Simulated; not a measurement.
# CH₃Ge (doublet): one geometry, many settings at twist about Ge1–C2 = 43.2°

Aim: run CH₃Ge (doublet) at one geometry under a spread of methods and options, and see what each costs and gives.

The runs use an electronic-structure code, Gaussian basis; the settings change from run to run.

16 further runs of the same task are left out: 1 for a mislabelled method, 14 that didn't finish, 1 set aside as unsound or not needed.

## 1. What is computed

The geometry derives from a PBE0/def2-TZVP stationary point (not a proven minimum). One half is turned about the bond named; the halves are rigid. No spin-orbit coupling is included. The filled d shell of Ge may be among the frozen orbitals whatever the setting's name suggests; the logs give the count.

5 atoms, charge 0, spin multiplicity 2.

Atoms are counted from 1 here; the program's logs count them from 0.

Bond lengths: Ge1–C2 1.750 Å, Ge1–H3 1.529 Å, Ge1–H4 1.522 Å, C2–H5 1.077 Å. Angles: C2–Ge1–H3 123.1°, C2–Ge1–H4 120.6°, H3–Ge1–H4 116.3°, Ge1–C2–H5 152.0°.

As a file:

```xyz
5
charge 0, multiplicity 2
Ge   -0.0040    0.0108    0.2522
C    -0.0040   -0.0911   -1.4953
H    -0.0040    1.3379    1.0109
H    -0.0040   -1.2515    1.1022
H     0.3417    0.2210   -2.4668
```

## 2. BCCD(T) on ROHF/cc-pVDZ

File in.yaml:

```yaml
crystal:
  periodic: [false, false, false]
  atoms:
    - {symbol: Ge, position_ang: [-0.003974, 0.010798, 0.252154]}
    - {symbol: C, position_ang: [-0.003974, -0.091098, -1.495333]}
    - {symbol: H, position_ang: [-0.003974, 1.337852, 1.010914]}
    - {symbol: H, position_ang: [-0.003974, -1.251460, 1.102247]}
    - {symbol: H, position_ang: [0.341692, 0.220979, -2.466783]}
basis:
  gaussian: {orbitals: cc-pVDZ}
magnetization: {spin_polarized: false, initial_magnetization: 1}
correlation: {method: bccd_t, electrons: outside_noble_gas}
scf: {omitted_lower_state_checks: [cluster_reference]}
```

Run with:

```
$ dft run in.yaml --threads 1 --pin off --events-out ev --progress --plain --max-ram 2393MiB
```

What it wrote, shortened:

```text
Functional definition: HF
  name "HF"
  cite "Fock, Z. Phys. 61, 126 (1930) doi:10.1007/BF01340294"
  parent pbe
[...]
590 factors; integrals over basis functions are off by at most 1.0e-3 eV
[...]
mean field -57546.72998009 eV, -2114.8033201938 hartree, gradient 2.9e-6 eV, S^2 0.750000; 3 other end points of the search recorded, 0 dependent functions left out
15 core orbitals not correlated: weight in the atoms' cores, before any rotation towards them, 0.999 or more for the frozen orbitals, at most 0.001 for the correlated occupied ones
reference -57546.72998009 eV, -2114.8033201938 hartree; 6, 5 occupied and 35, 36 virtual orbitals, 590 factors
second order -5.69398304 eV of doubles, -0.06607475 eV of singles
cycle   1  -6.39006459 eV  change   -6.3e-1 eV  update   8.1e-2
[...]
cycle  15  -6.73158198 eV  change    3.9e-6 eV  update   7.2e-6
perturbative correction -0.25832238 eV, -0.0094931725 hartree
Total energy: -57553.71988445 eV, -2115.0601944411 hartree
Checks for a lower state left out: cluster_reference
```

It took 2.6 s on 1 thread of Arm Neoverse V1, shared host.

From the report: correlation -6.9899 eV; largest double amplitude 0.12.

## 3. NEVPT2(7,5)/cc-pVDZ

Edit in.yaml of step 2 so:

```diff
@@ -11,3 +11,4 @@
 magnetization: {spin_polarized: false, initial_magnetization: 1}
-correlation: {method: bccd_t, electrons: outside_noble_gas}
-scf: {omitted_lower_state_checks: [cluster_reference]}
+correlation: {method: sc_nevpt2, electrons: outside_noble_gas, active_space: {window: {electrons: 7, orbitals: 5}}}
+accuracy: high
+output: {forces: true}
```

Same command.

What it wrote, shortened:

```text
Functional definition: HF
  name "HF"
  cite "Fock, Z. Phys. 61, 126 (1930) doi:10.1007/BF01340294"
  parent pbe
[...]
1202 factors; integrals over basis functions are off by at most 4.4e-9 eV
[...]
mean field -57546.73015099 eV, -2114.8033264740 hartree, gradient 2.3e-8 eV, S^2 0.750000; 3 other end points of the search recorded, 0 dependent functions left out
reference -57546.73015099 eV, -2114.8033264740 hartree; 21, 20 occupied and 35, 36 virtual orbitals, 1202 factors
state -57547.63280707 eV, -2114.8364984734 hartree
state -57547.63280707 eV, -2114.8364984734 hartree; corrected -57552.57003698 eV, -2115.0179383259 hartree
[...]
Total energy: -57552.57003698 eV, -2115.0179383259 hartree
Atom 0 at    -0.003974     0.010798     0.252154 Å, force     0.360888     0.196058     1.017238 eV/Å
Atom 1 at    -0.003974    -0.091098    -1.495333 Å, force     0.165186    -0.366845    -0.639244 eV/Å
Atom 2 at    -0.003974     1.337852     1.010914 Å, force    -0.127844    -0.025418     0.025705 eV/Å
Atom 3 at    -0.003974    -1.251460     1.102247 Å, force    -0.239535    -0.042504     0.052834 eV/Å
Atom 4 at     0.341692     0.220979    -2.466783 Å, force    -0.158695     0.238709    -0.456533 eV/Å
Dipole moment:     0.051109     0.059984     0.150510 e Å
```

It took 8.5 s on 1 thread of Arm Neoverse V1, shared host.

From the report: 50 determinants; active occupations 2.00, 2.00, 1.85, 1.00, 0.15.

## 4. CISD/cc-pVDZ

Edit in.yaml of step 3 so:

```diff
@@ -9,6 +9,5 @@
 basis:
-  gaussian: {orbitals: cc-pVDZ}
+  gaussian: {orbitals: cc-pVDZ, point_charges: [{charge: 1.00, position_ang: [3.955, 0.059, -0.576]}]}
 magnetization: {spin_polarized: false, initial_magnetization: 1}
-correlation: {method: sc_nevpt2, electrons: outside_noble_gas, active_space: {window: {electrons: 7, orbitals: 5}}}
-accuracy: high
+correlation: {active_space: {ras: {orbitals: [5, 1, 35], electrons: 11, max_holes: 2, max_particles: 2}, fixed_orbitals: true}}
 output: {forces: true}
```

The command is unchanged.

What it wrote, shortened:

```text
Functional definition: HF
  name "HF"
  cite "Fock, Z. Phys. 61, 126 (1930) doi:10.1007/BF01340294"
  parent pbe
[...]
590 factors; integrals over basis functions are off by at most 1.0e-3 eV
[...]
mean field -57546.92828939 eV, -2114.8106079261 hartree, gradient 2.2e-6 eV, S^2 0.750000; 3 other end points of the search recorded, 0 dependent functions left out
reference -57546.92828939 eV, -2114.8106079261 hartree; 21, 20 occupied and 35, 36 virtual orbitals, 590 factors
state -57553.05648251 eV, -2115.0358148696 hartree
[...]
Total energy: -57553.05648251 eV, -2115.0358148696 hartree
Atom 0 at    -0.003974     0.010798     0.252154 Å, force     0.211855     0.096592     0.867338 eV/Å
Atom 1 at    -0.003974    -0.091098    -1.495333 Å, force     0.637266    -0.243055    -0.349857 eV/Å
Atom 2 at    -0.003974     1.337852     1.010914 Å, force    -0.106078     0.024775    -0.005814 eV/Å
Atom 3 at    -0.003974    -1.251460     1.102247 Å, force    -0.212633    -0.052420     0.027478 eV/Å
Atom 4 at     0.341692     0.220979    -2.466783 Å, force    -0.338326     0.195656    -0.508831 eV/Å
Dipole moment:    -0.172483     0.066735     0.159102 e Å
```

Run time: 6.5 s. Hardware: 1 thread of Arm Neoverse V1, shared host.

From the report: 80,541 determinants.

## 5. CCSD on ROHF/cc-pVDZ

Edit in.yaml of step 4 so:

```diff
@@ -9,5 +9,7 @@
 basis:
-  gaussian: {orbitals: cc-pVDZ, point_charges: [{charge: 1.00, position_ang: [3.955, 0.059, -0.576]}]}
+  gaussian: {orbitals: cc-pVDZ}
 magnetization: {spin_polarized: false, initial_magnetization: 1}
-correlation: {active_space: {ras: {orbitals: [5, 1, 35], electrons: 11, max_holes: 2, max_particles: 2}, fixed_orbitals: true}}
+correlation: {method: ccsd, electrons: valence, diis_vectors: 2}
+accuracy: high
+scf: {lower_state_search: off}
 output: {forces: true}
```

Same command.

What it wrote, shortened:

```text
Functional definition: HF
  name "HF"
  cite "Fock, Z. Phys. 61, 126 (1930) doi:10.1007/BF01340294"
  parent pbe
[...]
1202 factors; integrals over basis functions are off by at most 4.4e-9 eV
[...]
mean field -57546.73015099 eV, -2114.8033264740 hartree, gradient 2.3e-8 eV, S^2 0.750000; 0 other end points of the search recorded, 0 dependent functions left out
10 core orbitals not correlated: weight in the atoms' cores, before any rotation towards them, 1.000 or more for the frozen orbitals, at most 0.000 for the correlated occupied ones
reference -57546.73015099 eV, -2114.8033264740 hartree; 11, 10 occupied and 35, 36 virtual orbitals, 1202 factors
second order -6.27298563 eV of doubles, -0.06623311 eV of singles
cycle   1  -6.89247317 eV  change   -5.5e-1 eV  update   8.3e-2
[...]
cycle  35  -7.30066371 eV  change  -3.5e-10 eV  update   1.7e-9
[...]
Total energy: -57554.03081469 eV, -2115.0716209167 hartree
Atom 0 at    -0.003974     0.010798     0.252154 Å, force     0.291219     0.087412     0.719180 eV/Å
Atom 1 at    -0.003974    -0.091098    -1.495333 Å, force     0.160671    -0.278794    -0.269572 eV/Å
Atom 2 at    -0.003974     1.337852     1.010914 Å, force    -0.110854     0.015438     0.033207 eV/Å
Atom 3 at    -0.003974    -1.251460     1.102247 Å, force    -0.210024    -0.038387     0.058772 eV/Å
Atom 4 at     0.341692     0.220979    -2.466783 Å, force    -0.131012     0.214331    -0.541586 eV/Å
Dipole moment:     0.056836     0.066941     0.143508 e Å
Checks for a lower state left out: starts, cluster_reference, orbital_swaps, neighbouring_geometries, increment
```

Run time: 32 s. Hardware: 1 thread of Arm Neoverse V1, shared host; peak memory 0.34 GiB.

From the report: correlation -7.3007 eV; T1 0.022; largest double amplitude 0.15.

## 6. CCSDT(Q)/B on UHF/6-31G

Edit in.yaml of step 5 so:

```diff
@@ -9,7 +9,4 @@
 basis:
-  gaussian: {orbitals: cc-pVDZ}
-magnetization: {spin_polarized: false, initial_magnetization: 1}
-correlation: {method: ccsd, electrons: valence, diis_vectors: 2}
-accuracy: high
-scf: {lower_state_search: off}
-output: {forces: true}
+  gaussian: {orbitals: 6-31G}
+magnetization: {spin_polarized: true, initial_magnetization: 1}
+correlation: {method: ccsdt_q_b, electrons: outside_noble_gas}
```

Same command.

What it wrote, shortened:

```text
Functional definition: HF
  name "HF"
  cite "Fock, Z. Phys. 61, 126 (1930) doi:10.1007/BF01340294"
  parent pbe
[...]
826 factors; integrals over basis functions are off by at most 1.5e-7 eV
[...]
mean field -57538.33636824 eV, -2114.4948606477 hartree, gradient 2.4e-6 eV, S^2 1.357427; 6 other end points of the search recorded, 0 dependent functions left out
determinant -57538.33636824 eV, -2114.4948606477 hartree, with singles and doubles -57542.26374234 eV, -2114.6391889837 hartree
determinant -57536.12755561 eV, -2114.4136882805 hartree, with singles and doubles -57540.12628724 eV, -2114.5606389577 hartree
determinant -57535.87048934 eV, -2114.4042412694 hartree, with singles and doubles -57539.18135117 eV, -2114.5259131977 hartree
15 core orbitals not correlated: weight in the atoms' cores, before any rotation towards them, 0.995 or more for the frozen orbitals, at most 0.003 for the correlated occupied ones
reference -57538.33636824 eV, -2114.4948606477 hartree; 6, 5 occupied and 23, 24 virtual orbitals, 826 factors
second order -2.80894997 eV of doubles, -0.00000000 eV of singles
cycle   1  -3.30354616 eV  change   -4.9e-1 eV  update   8.6e-2
[...]
cycle  25  -4.11831165 eV  change    6.3e-7 eV  update   6.1e-7
perturbative correction -0.01180031 eV, -0.0004336535 hartree
Total energy: -57542.46648021 eV, -2114.6466394629 hartree
```

Wall time 27 s (1 thread of Arm Neoverse V1, shared host).

From the report: ⟨S²⟩ of the determinant 1.357 (pure doublet: 0.75); correlation -4.1301 eV; T1 0.077; largest double amplitude 0.21. The determinant is far from a pure spin state, so its energy mixes those of several spin states (harmless only where they are near-degenerate, as at dissociation).

## 7. All runs side by side

Where basis and cores are those of an earlier RCCSDT(Q)/cc-pVDZ run (-57553.7816 eV), and the state is the same kind, the miss against it is given.

| level | correlated | functions | energy (eV) | from RCCSDT(Q) (meV) | time |
| --- | --- | --- | --- | --- | --- |
| BCCD(T) on ROHF/cc-pVDZ | outside noble gas | 56 | -57553.7199 | 61.7 | 2.6 s |
| NEVPT2(7,5)/cc-pVDZ | outside noble gas | 56 | -57552.5700 | 1211.6 | 8.5 s |
| CISD/cc-pVDZ (beside a point charge) | outside noble gas | 56 | -57553.0565 |  | 6.5 s |
| CCSD on ROHF/cc-pVDZ | valence | 56 | -57554.0308 |  | 32 s |
| CCSDT(Q)/B on UHF/6-31G | outside noble gas | 44 | -57542.4665 |  | 27 s |

## 8. Outcome

| quantity | value |
| --- | --- |
| runs | 5 |
| quickest | BCCD(T) on ROHF/cc-pVDZ, 2.6 s |
| slowest | CCSD on ROHF/cc-pVDZ, 32 s |

Total energies in different bases, with other cores or another treatment of relativity can't be set against each other. CCSD on ROHF/cc-pVDZ took 12 times as long as BCCD(T) on ROHF/cc-pVDZ; the jobs differ in more than the method. Among the correlated runs with a miss given, it spans +62 to +1212 meV.
